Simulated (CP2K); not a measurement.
# BrCl (SMILES ClBr): AM1

What is the vertical electron affinity of BrCl at AM1? 

The calculation is run with CP2K 2026.2.

12 further runs of the same task are left out: 6 that didn't finish, 6 set aside as unsound or not needed.

**Experimental background.**

From NIST CCCBDB, for the gas: dipole moment 0.52 D.

The runs below are set against these values where they give the same quantity.

## (1) The molecule

The species is BrCl (2 atoms), meant as a singlet with charge 0. SMILES: `ClBr`. The bond length is the measured one.

Bond lengths: Cl1–Br2 2.136 Å.

## (2) A single-point energy at AM1

The input, mol.inp:

```
&GLOBAL
  PROJECT mol
  RUN_TYPE ENERGY
  PRINT_LEVEL MEDIUM
&END
&FORCE_EVAL
  METHOD Quickstep
  &DFT
    &QS
      METHOD AM1
      EPS_DEFAULT 1.0E-10
      &SE
        &COULOMB
          CUTOFF [angstrom] 50
          RC_RANGE [angstrom] 0
        &END
        &EXCHANGE
          CUTOFF [angstrom] 50
          RC_RANGE [angstrom] 0
        &END
      &END
    &END
    &POISSON
      PERIODIC NONE
      POISSON_SOLVER ANALYTIC
    &END
    &SCF
      SCF_GUESS ATOMIC
      EPS_SCF 1.0E-06
      MAX_SCF 100
      &DIAGONALIZATION
        ALGORITHM STANDARD
      &END
      &MIXING
        METHOD DIRECT_P_MIXING
        ALPHA 0.4
      &END
    &END
    &PRINT
      &MOMENTS
        PERIODIC F
        REFERENCE COM
        MAX_MOMENT 1
      &END
      &MO ON
        ENERGIES T
        OCCUPATION_NUMBERS T
        NDIGITS 6
        &EACH
          QS_SCF 0
        &END
        ADD_LAST NUMERIC
      &END
      &HIRSHFELD OFF
      &END
    &END
  &END
  &SUBSYS
    &CELL
      ABC 8 8 10.1
      PERIODIC NONE
    &END
    &COORD
      Cl     0.000000     0.000000     0.000000
      Br     0.000000     0.000000     2.136065
    &END
    &TOPOLOGY
      &CENTER_COORDINATES
      &END
    &END
  &END
&END
```

Run with:

```bash
$ OMP_NUM_THREADS=1 cp2k.psmp mol.inp > mol.out
```

Log:

```text
CP2K| version string:                                       CP2K version 2026.2
 CP2K| Input file name                                                   mol.inp

 GLOBAL| Basis set file name                                           BASIS_SET
 GLOBAL| Potential file name                                           POTENTIAL
 GLOBAL| Coordinate file name                                      __STD_INPUT__
 GLOBAL| Method name                                                        CP2K
 GLOBAL| Project name                                                        mol
 GLOBAL| Run type                                                         ENERGY
 GLOBAL| FFT library                                                       FFTW3
 GLOBAL| Diagonalization library                                       ScaLAPACK
 GLOBAL| Global print level                                               MEDIUM
 GLOBAL| Total number of message passing processes                             1
 GLOBAL| Number of threads for this process                                    1
 GLOBAL| CPU model name                                                  UNKNOWN

 CELL| Volume [angstrom^3]:                                           646.400000
 CELL| Vector a [angstrom]:       8.000     0.000     0.000   |a| =     8.000000
 CELL| Vector b [angstrom]:       0.000     8.000     0.000   |b| =     8.000000
 CELL| Vector c [angstrom]:       0.000     0.000    10.100   |c| =    10.100000
 CELL| Angle (b,c), alpha [degree]:                                    90.000000
 CELL| Angle (a,c), beta  [degree]:                                    90.000000
 CELL| Angle (a,b), gamma [degree]:                                    90.000000
 CELL| Numerically orthorhombic:                                             YES
 CELL| Periodicity                                                          NONE

 GENERATE|  Preliminary Number of Bonds generated:                             0
 GENERATE|  Achieved consistency in connectivity generation.

                                   2008 - 2015

 SEMIEMPIRICAL|                             Coulomb Integral cutoff/taper values
 SEMIEMPIRICAL| Cutoff [a.u.]                                             94.486
 SEMIEMPIRICAL| Taper  [a.u.]                                             94.486
 SEMIEMPIRICAL| Range  [a.u.]                                              0.000

 SEMIEMPIRICAL|                            Exchange Integral cutoff/taper values
 SEMIEMPIRICAL| Cutoff [a.u.]                                             94.486
 SEMIEMPIRICAL| Taper  [a.u.]                                             94.486
 SEMIEMPIRICAL| Range  [a.u.]                                              0.000

 ATOMIC KIND INFORMATION

  1. Atomic kind: Cl                                    Number of atoms:       1

     Orbital Basis Set                                           Chlorine_STO-6G

       Number of orbital shell sets:                                           2
       Number of orbital shells:                                               2
       Number of primitive Cartesian functions:                               12
       Number of Cartesian basis functions:                                    4
       Number of spherical basis functions:                                    4
       Norm type:                                                              2

     AE Potential information for                                       Chlorine
       Gaussian exponent of the core charge distribution:               2.040608
       Electronic configuration (s p d ...):                       2   5   0   0

  2. Atomic kind: Br                                    Number of atoms:       1

     Orbital Basis Set                                            Bromine_STO-6G

       Number of orbital shell sets:                                           2
       Number of orbital shells:                                               2
       Number of primitive Cartesian functions:                               12
       Number of Cartesian basis functions:                                    4
       Number of spherical basis functions:                                    4
       Norm type:                                                              2

     AE Potential information for                                        Bromine
       Gaussian exponent of the core charge distribution:               1.538935
       Electronic configuration (s p d ...):                       2   5   0   0

 MOLECULE KIND INFORMATION

 All atoms are their own molecule, skipping detailed information

 TOTAL NUMBERS AND MAXIMUM NUMBERS

  Total number of            - Atomic kinds:                                   2
                             - Atoms:                                          2
                             - Shell sets:                                     4
                             - Shells:                                         4
                             - Primitive Cartesian functions:                 24
                             - Cartesian basis functions:                      8
                             - Spherical basis functions:                      8

  Maximum angular momentum of the orbital basis functions:                     1

 MODULE QUICKSTEP: ATOMIC COORDINATES IN ANGSTROM

   Atom Kind Element         X             Y             Z       Z(eff)     Mass
      1    1 Cl   17      4.000000      4.000000      3.981968   7.0000  35.4530
      2    2 Br   35      4.000000      4.000000      6.118032   7.0000  79.9040

 SCF PARAMETERS         Density guess:                                    ATOMIC
                        --------------------------------------------------------
                        max_scf:                                             100
                        max_scf_history:                                       0
                        max_diis:                                              4
                        --------------------------------------------------------
                        eps_scf:                                        1.00E-06
                        eps_scf_history:                                0.00E+00
                        eps_diis:                                       1.00E-01
                        eps_eigval:                                     1.00E-05
                        --------------------------------------------------------
                        level_shift [a.u.]:                             0.000000
                        --------------------------------------------------------
                        Mixing method:                           DIRECT_P_MIXING
                        --------------------------------------------------------
                        No outer SCF

 PW_GRID| Information for grid number                                          1
 PW_GRID| Cutoff [a.u.]                                                      1.0
 PW_GRID| spherical cutoff:                                                   NO
 PW_GRID|   Bounds   1             -4       3                Points:           8
 PW_GRID|   Bounds   2             -4       3                Points:           8
 PW_GRID|   Bounds   3             -4       4                Points:           9
 PW_GRID| Volume element (a.u.^3)   7.573         Volume (a.u.^3)      4362.1235
 PW_GRID| Grid span                                                    FULLSPACE

 POISSON| Solver                                                        ANALYTIC
 POISSON| Periodicity                                                       NONE

 Extrapolation method: initial_guess

 Number of electrons:                                                         14
 Number of occupied orbitals:                                                  7
 Number of molecular orbitals:                                                 7

 Number of orbital functions:                                                  8
 Number of independent orbital functions:                                      8

 SCF WAVEFUNCTION OPTIMIZATION

  Step     Update method      Time    Convergence         Total energy    Change
  ------------------------------------------------------------------------------
     1 P_Mix/Diag. 0.40E+00    0.0     0.98444244       -25.8254728154 -2.58E+01
     2 P_Mix/Diag. 0.40E+00    0.0     0.59121918       -26.1279716652 -3.02E-01
     3 P_Mix/Diag. 0.40E+00    0.0     0.35487579       -26.3470185804 -2.19E-01
     4 P_Mix/Diag. 0.40E+00    0.0     0.21297243       -26.4919813361 -1.45E-01
     5 P_Mix/Diag. 0.40E+00    0.0     0.12780020       -26.5838375059 -9.19E-02
     6 P_Mix/Diag. 0.40E+00    0.0     0.07668626       -26.6407098702 -5.69E-02
     7 DIIS/Diag.  0.48E-03    0.0     0.04601405       -26.6754674177 -3.48E-02
     8 DIIS/Diag.  0.98E-05    0.0     0.00000280       -26.7284985994 -5.30E-02
     9 DIIS/Diag.  0.12E-04    0.0     0.00002274       -26.7284985994  9.05E-11
    10 DIIS/Diag.  0.20E-04    0.0     0.00012328       -26.7284985988  5.03E-10
    11 DIIS/Diag.  0.38E-04    0.0     0.00007717       -26.7284985971  1.73E-09
    12 DIIS/Diag.  0.45E-06    0.0     0.00000104       -26.7284985997 -2.54E-09
    13 DIIS/Diag.  0.86E-10    0.0     0.00000008       -26.7284985997 -2.77E-13

  *** SCF run converged in    13 steps ***

  Core-core repulsion energy [eV]:                            304.80205431280558
  Core Hamiltonian energy [eV]:                             -1198.26171079167034
  Two-electron integral energy [eV]:                          332.28044234816394
  Electronic energy [eV]:                                   -1032.12148961758840

  Total energy [eV]:                                         -727.31943530478281

  Atomic reference energy [eV]:                               726.92932133778834
  Heat of formation [kcal/mol]:                                -8.99624250853971

 MO| EIGENVALUES AND OCCUPATION NUMBERS
 MO|
 MO|  Index      Eigenvalue [a.u.]        Eigenvalue [eV]             Occupation
 MO|      1              -1.388748             -37.789765               2.000000
 MO|      2              -1.175638             -31.990730               2.000000
 MO|      3              -0.591713             -16.101325               2.000000
 MO|      4              -0.517857             -14.091616               2.000000
 MO|      5              -0.517857             -14.091616               2.000000
 MO|      6              -0.416496             -11.333440               2.000000
 MO|      7              -0.416496             -11.333440               2.000000
 MO| Sum:                                                              14.000000
 MO| E(Fermi):           -0.416496 a.u.        -11.333440 eV

 POPULATION ANALYSIS

  # Atom   Element   Kind        Atomic population                    Net charge
       1      Cl        1                 7.080689                     -0.080689
       2      Br        2                 6.919311                      0.080689
 # Total charge                          14.000000                      0.000000

 SE_DIPOLE| Dipole type                                             non-periodic
 SE_DIPOLE| Moment [a.u.]           0.00000000      -0.00000000      -0.20792487
 SE_DIPOLE| Moment [Debye]          0.00000000      -0.00000000      -0.52849225
 SE_DIPOLE| Derivative [a.u.]       0.00000000       0.00000000       0.00000000

 ENERGY| Total FORCE_EVAL ( QS ) energy [hartree]            -26.728498599660263

 MEMORY| Estimated peak process memory [MiB]                                 138

 -------------------------------------------------------------------------------
 ----                             MULTIGRID INFO                            ----
 -------------------------------------------------------------------------------
 total grid count     :           600              cutoff [a.u.]            1.00

 -------------------------------------------------------------------------------
 -                                                                             -
 -                                T I M I N G                                  -
 -                                                                             -
 -------------------------------------------------------------------------------
 SUBROUTINE                       CALLS  ASD         SELF TIME        TOTAL TIME
                                MAXIMUM       AVERAGE  MAXIMUM  AVERAGE  MAXIMUM
 CP2K                                 1  1.0    0.002    0.002    0.014    0.014
 qs_energies                          1  2.0    0.000    0.000    0.010    0.010
 scf_env_do_scf                       1  3.0    0.000    0.000    0.009    0.009
 scf_env_do_scf_inner_loop           13  4.0    0.000    0.000    0.009    0.009
 qs_scf_new_mos                      13  5.0    0.000    0.000    0.006    0.006
 calculate_dm_sparse                 13  6.0    0.000    0.000    0.004    0.004
 cp_dbcsr_plus_fm_fm_t               13  7.0    0.000    0.000    0.004    0.004
 dbcsr_multiply_generic              13  8.0    0.000    0.000    0.003    0.003
 qs_ks_update_qs_env                 13  5.0    0.000    0.000    0.002    0.002
 qs_init_subsys                       1  2.0    0.000    0.000    0.002    0.002
 rebuild_ks_matrix                   13  6.0    0.000    0.000    0.002    0.002
 build_se_fock_matrix                13  7.0    0.000    0.000    0.002    0.002
 build_fock_matrix_coulomb           13  8.0    0.000    0.000    0.002    0.002
 make_m2s                            26  9.0    0.000    0.000    0.001    0.001
 scf_c_write_parameters               1  3.0    0.001    0.001    0.001    0.001
 -------------------------------------------------------------------------------

 -------------------------------------------------------------------------------
```

It took 0.2 s on 1 thread of Arm Neoverse V2, shared host.

(Part 1 of 2 ends here.)
